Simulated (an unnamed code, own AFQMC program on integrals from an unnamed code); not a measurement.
# WNH₃+ (sextet): AFQMC on the coupled-cluster ladder, def2-TZVP, part 2 of 2

unnamed code, Gaussian basis, and an in-house AFQMC program on its integrals; all values are calculated; def2-TZVP, frozen cores.

## (9) CCSDT(Q) on UHF

in.yaml

```yaml
crystal:
  periodic: [false, false, false]
  atoms:
    - {symbol: W, position_ang: [-0.186218, 0.001426, 0.001216]}
    - {symbol: N, position_ang: [1.941638, -0.014871, -0.012678]}
    - {symbol: H, position_ang: [2.320420, -0.964371, -0.009752]}
    - {symbol: H, position_ang: [2.336630, 0.460119, 0.801815]}
    - {symbol: H, position_ang: [2.325853, 0.450768, -0.837658]}
basis:
  gaussian: {orbitals: def2-TZVP}
total_charge: 1
magnetization: {spin_polarized: true, initial_magnetization: 5}
correlation: {method: ccsdt_q, electrons: outside_noble_gas}
```

The run is started by

```sh
$ dft run in.yaml --threads 1 --pin off --events-out ev --progress --plain --max-ram 16896MiB --backend cuda --devices 0, --max-vram 18GiB
```

The log of the run, cut to the lines that bear on the results:

```text
Functional definition: HF
  name "HF"
  cite "Fock, Z. Phys. 61, 126 (1930) doi:10.1007/BF01340294"
  parent pbe
[...]
1364 factors; integrals over basis functions are off by at most 1.6e-7 eV
[...]
mean field -3330.82088145 eV, -122.4054096819 hartree, gradient 1.8e-6 eV, S^2 8.760905; 4 other end points of the search recorded, 0 dependent functions left out
determinant -3330.82088145 eV, -122.4054096819 hartree, with singles and doubles -3339.06226214 eV, -122.7082748360 hartree
determinant -3329.11945137 eV, -122.3428832798 hartree, with singles and doubles -3337.16732849 eV, -122.6386373086 hartree
determinant -3328.79408653 eV, -122.3309263423 hartree, with singles and doubles -3336.87436293 eV, -122.6278710228 hartree
determinant -3328.25479996 eV, -122.3111079262 hartree, with singles and doubles -3336.40590250 eV, -122.6106554196 hartree
5 core orbitals not correlated: weight in the atoms' cores, before any rotation towards them, 0.996 or more for the frozen orbitals, at most 0.002 for the correlated occupied ones
reference -3330.82088145 eV, -122.4054096819 hartree; 9, 4 occupied and 75, 80 virtual orbitals, 1364 factors
second order -7.65706136 eV of doubles, -0.00000000 eV of singles
cycle   1  -7.99151856 eV  change   -3.3e-1 eV  update   6.4e-2
[...]
cycle  16  -8.45543262 eV  change    5.7e-7 eV  update   9.6e-7
perturbative correction -0.01035196 eV, -0.0003804276 hartree
Total energy: -3339.28666603 eV, -122.7165215269 hartree
```

Run time: 33 s. Hardware: 1 × NVIDIA H100 80GB HBM3 with 1 thread of AMD EPYC 7R13 (Zen 3), shared host; peak host memory 1.7 GiB.

From the report: ⟨S²⟩ of the determinant 8.761 (pure sextet: 8.75); correlation -8.4658 eV; T1 0.013; largest double amplitude 0.04.

## (10) CCSD(T) on UHF

in.yaml, as its differences from that of step 9:

```diff
@@ -9,5 +9,5 @@
 basis:
-  gaussian: {orbitals: def2-TZVP}
+  gaussian: {orbitals: def2-TZVPP}
 total_charge: 1
 magnetization: {spin_polarized: true, initial_magnetization: 5}
-correlation: {method: ccsdt_q, electrons: outside_noble_gas}
+correlation: {method: ccsd_t, electrons: outside_noble_gas}
```

The command is unchanged.

The log of the run, cut to the lines that bear on the results:

```text
Functional definition: HF
  name "HF"
  cite "Fock, Z. Phys. 61, 126 (1930) doi:10.1007/BF01340294"
  parent pbe
[...]
790 factors; integrals over basis functions are off by at most 8.9e-4 eV
[...]
mean field -3330.91407538 eV, -122.4088344957 hartree, gradient 2.4e-6 eV, S^2 8.760763; 6 other end points of the search recorded, 0 dependent functions left out
determinant -3330.91407538 eV, -122.4088344957 hartree, with singles and doubles -3339.74870168 eV, -122.7335010238 hartree
determinant -3329.23228922 eV, -122.3470299943 hartree, with singles and doubles -3337.84447749 eV, -122.6635220755 hartree
determinant -3329.23227560 eV, -122.3470294937 hartree, with singles and doubles -3337.84444165 eV, -122.6635207583 hartree
determinant -3328.91990493 eV, -122.3355500832 hartree, with singles and doubles -3337.56626034 eV, -122.6532977837 hartree
determinant -3328.34550209 eV, -122.3144411681 hartree, with singles and doubles -3337.10697003 eV, -122.6364191761 hartree
5 core orbitals not correlated: weight in the atoms' cores, before any rotation towards them, 0.996 or more for the frozen orbitals, at most 0.002 for the correlated occupied ones
reference -3330.91407538 eV, -122.4088344957 hartree; 9, 4 occupied and 115, 120 virtual orbitals, 790 factors
second order -8.24416057 eV of doubles, -0.00000000 eV of singles
cycle   1  -8.73227545 eV  change   -6.6e-1 eV  update   1.9e-2
[...]
cycle  10  -8.75453975 eV  change    3.4e-6 eV  update   9.9e-6
perturbative correction -0.28520188 eV, -0.0104809759 hartree
Total energy: -3339.95381702 eV, -122.7410388734 hartree
```

Wall time 7.5 s (1 × NVIDIA H100 80GB HBM3 with 1 thread of AMD EPYC 7R13 (Zen 3), shared host); peak host memory 1.7 GiB.

From the report: ⟨S²⟩ of the determinant 8.761 (pure sextet: 8.75); correlation -9.0397 eV; T1 0.014; largest double amplitude 0.03.

## (11) CCSD(T) on UHF

in.yaml, as its differences from that of step 10:

```diff
@@ -9,3 +9,3 @@
 basis:
-  gaussian: {orbitals: def2-TZVPP}
+  gaussian: {orbitals: "def2-QZVPP.json"}
 total_charge: 1
```

Launched as before.

The log of the run, cut to the lines that bear on the results:

```text
Functional definition: HF
  name "HF"
  cite "Fock, Z. Phys. 61, 126 (1930) doi:10.1007/BF01340294"
  parent pbe
[...]
1364 factors; integrals over basis functions are off by at most 9.2e-4 eV
[...]
mean field -3331.01264789 eV, -122.4124569684 hartree, gradient 1.4e-6 eV, S^2 8.760774; 6 other end points of the search recorded, 0 dependent functions left out
determinant -3331.01264789 eV, -122.4124569684 hartree, with singles and doubles -3340.39206938 eV, -122.7571443507 hartree
determinant -3329.34998887 eV, -122.3513553764 hartree, with singles and doubles -3338.50560100 eV, -122.6878179164 hartree
determinant -3329.34997624 eV, -122.3513549125 hartree, with singles and doubles -3338.50560588 eV, -122.6878180956 hartree
determinant -3329.03795471 eV, -122.3398883324 hartree, with singles and doubles -3338.23029111 eV, -122.6777004644 hartree
determinant -3328.45020238 eV, -122.3182888327 hartree, with singles and doubles -3337.75919441 eV, -122.6603879802 hartree
5 core orbitals not correlated: weight in the atoms' cores, before any rotation towards them, 0.996 or more for the frozen orbitals, at most 0.002 for the correlated occupied ones
reference -3331.01264789 eV, -122.4124569684 hartree; 9, 4 occupied and 214, 219 virtual orbitals, 1364 factors
second order -8.77866231 eV of doubles, -0.00000000 eV of singles
cycle   1  -9.18332114 eV  change   -9.7e-1 eV  update   2.0e-2
[...]
cycle  10  -9.21348523 eV  change    7.4e-7 eV  update   9.8e-6
perturbative correction -0.32328082 eV, -0.0118803511 hartree
Total energy: -3340.54941394 eV, -122.7629266566 hartree
```

Run time: 16 s. Hardware: 1 × NVIDIA H100 80GB HBM3 with 1 thread of AMD EPYC 7R13 (Zen 3), shared host; peak host memory 1.7 GiB.

From the report: ⟨S²⟩ of the determinant 8.761 (pure sextet: 8.75); correlation -9.5368 eV; T1 0.014; largest double amplitude 0.03.

## (12) Phaseless AFQMC, CISD trial on UHF

It reads the integrals that the CCSD(T) run on this determinant wrote.

The run is started by

```sh
$ afqmc ham --method phaseless --trial cisd --walkers 1600 --populations 20 --least-time 60 --time-step 0.005 --steps-per-block 50 --equilibration-blocks 40 --max-blocks 4000 --target-error 0.00021 --factor-cut 1e-05 --start spin_pure --seed 3238 --release-times 0.24,0.6,1.2,1.8,2.6 --release-step 0.04 --release-every 3 --taylor-order 6
```

The log of the run:

```text
orbitals 84  electrons 9 4  factors 659 of 719
reference energy -122.40540909 Eh
CCSD correlation -0.30159114 Eh in 13 cycles, weight of the determinant in the CISD state 0.9014
energy of the start -122.706879 Eh
 block  time / (1/Eh)  mean weight  energy / Eh
     1     0.250  1.0001  -122.704358
     2     0.500  0.9999  -122.708117
     3     0.750  1.0002  -122.711942
     4     1.000  1.0000  -122.713185
     5     1.250  1.0001  -122.715223
     6     1.500  1.0002  -122.715232
     7     1.750  0.9995  -122.714456
     8     2.000  0.9994  -122.714859
     9     2.250  1.0001  -122.716959
    10     2.500  1.0001  -122.716531
    13     3.250  0.9993  -122.715093
    16     4.000  1.0000  -122.717460
    19     4.750  0.9999  -122.716501
    22     5.500  0.9995  -122.715965
    25     6.250  0.9994  -122.716174
    28     7.000  0.9999  -122.715169
    31     7.750  1.0005  -122.716490
    34     8.500  1.0002  -122.716773
    37     9.250  1.0006  -122.715866
    40    10.000  1.0004  -122.715824
    43    10.750  1.0005  -122.715356
    46    11.500  0.9998  -122.715636
    49    12.250  1.0005  -122.714999
    52    13.000  1.0001  -122.716477
    55    13.750  1.0000  -122.716348
    58    14.500  1.0007  -122.715905
    61    15.250  1.0000  -122.717525
    64    16.000  0.9994  -122.714840
    67    16.750  1.0001  -122.715522
    70    17.500  0.9992  -122.717127
    73    18.250  0.9996  -122.716280
    76    19.000  1.0004  -122.714415
    79    19.750  1.0004  -122.714402
    82    20.500  1.0001  -122.715263
    85    21.250  1.0000  -122.717796
    88    22.000  1.0003  -122.715167
    91    22.750  1.0004  -122.713814
    94    23.500  1.0001  -122.714951
    97    24.250  1.0000  -122.715280
   100    25.000  0.9995  -122.714725
   103    25.750  1.0005  -122.716481
   106    26.500  0.9997  -122.714597
   109    27.250  0.9991  -122.716926
   112    28.000  0.9994  -122.716639
   115    28.750  1.0006  -122.718572
   118    29.500  0.9995  -122.718478
error from the spread of 20 populations
released: time / (1/Eh)  energy / Eh  error  mean overlap
  0.24  -122.716189  0.000161  0.9986
  0.60  -122.716026  0.000115  0.9994
  1.20  -122.716307  0.000163  0.9973
  1.80  -122.716222  0.000188  0.9966
  2.60  -122.716609  0.000330  0.9803
energy -122.716015 +/- 0.000198 Eh
```

Hardware: 1 × NVIDIA H100 80GB HBM3 with 2 threads of AMD EPYC 7R13 (Zen 3), shared host.

Energy -3339.2729 ± 0.0054 eV. Caveats: constraint bias not in the error.

## (13) All levels side by side

On the UHF determinant, counted from CCSDT(Q) (a yardstick, not exact):

```csv
level,energy (eV),from CCSDT(Q) (meV),statistical error (meV)
HF,-3330.8209,+8465.8,
MP2,-3338.4779,+808.8,
CCSD,-3339.0276,+259.1,
CCSD(T),-3339.2653,+21.4,
CCSDT(Q),-3339.2867,0.0,
"Phaseless AFQMC, CISD trial, step 0.005, 1600 walkers",-3339.2729,+13.8,5.4
```

The functionals' totals stand on their own zeros and serve differences with other points: PBE -3355.020 eV; r2SCAN -3356.447 eV; PBE0 -3354.218 eV; B3LYP -3356.575 eV; wB97M-V -3352.763 eV; B2PLYP -3349.199 eV.

## (14) Outcome

This closing draws on all 2 parts.

```
                                        quantity            value
                    CCSD(T) on UHF from CCSDT(Q)        +21.4 meV
Phaseless AFQMC, CISD trial on UHF from CCSDT(Q)  +13.8 ± 5.4 meV
```

On UHF the phaseless walk with the CISD trial lies +13.8 meV from CCSDT(Q), within three error bars. Error bars are statistical and leave out the constraint, the time step and what remains of the start. W carries a core potential, and spin-orbit coupling is left out.
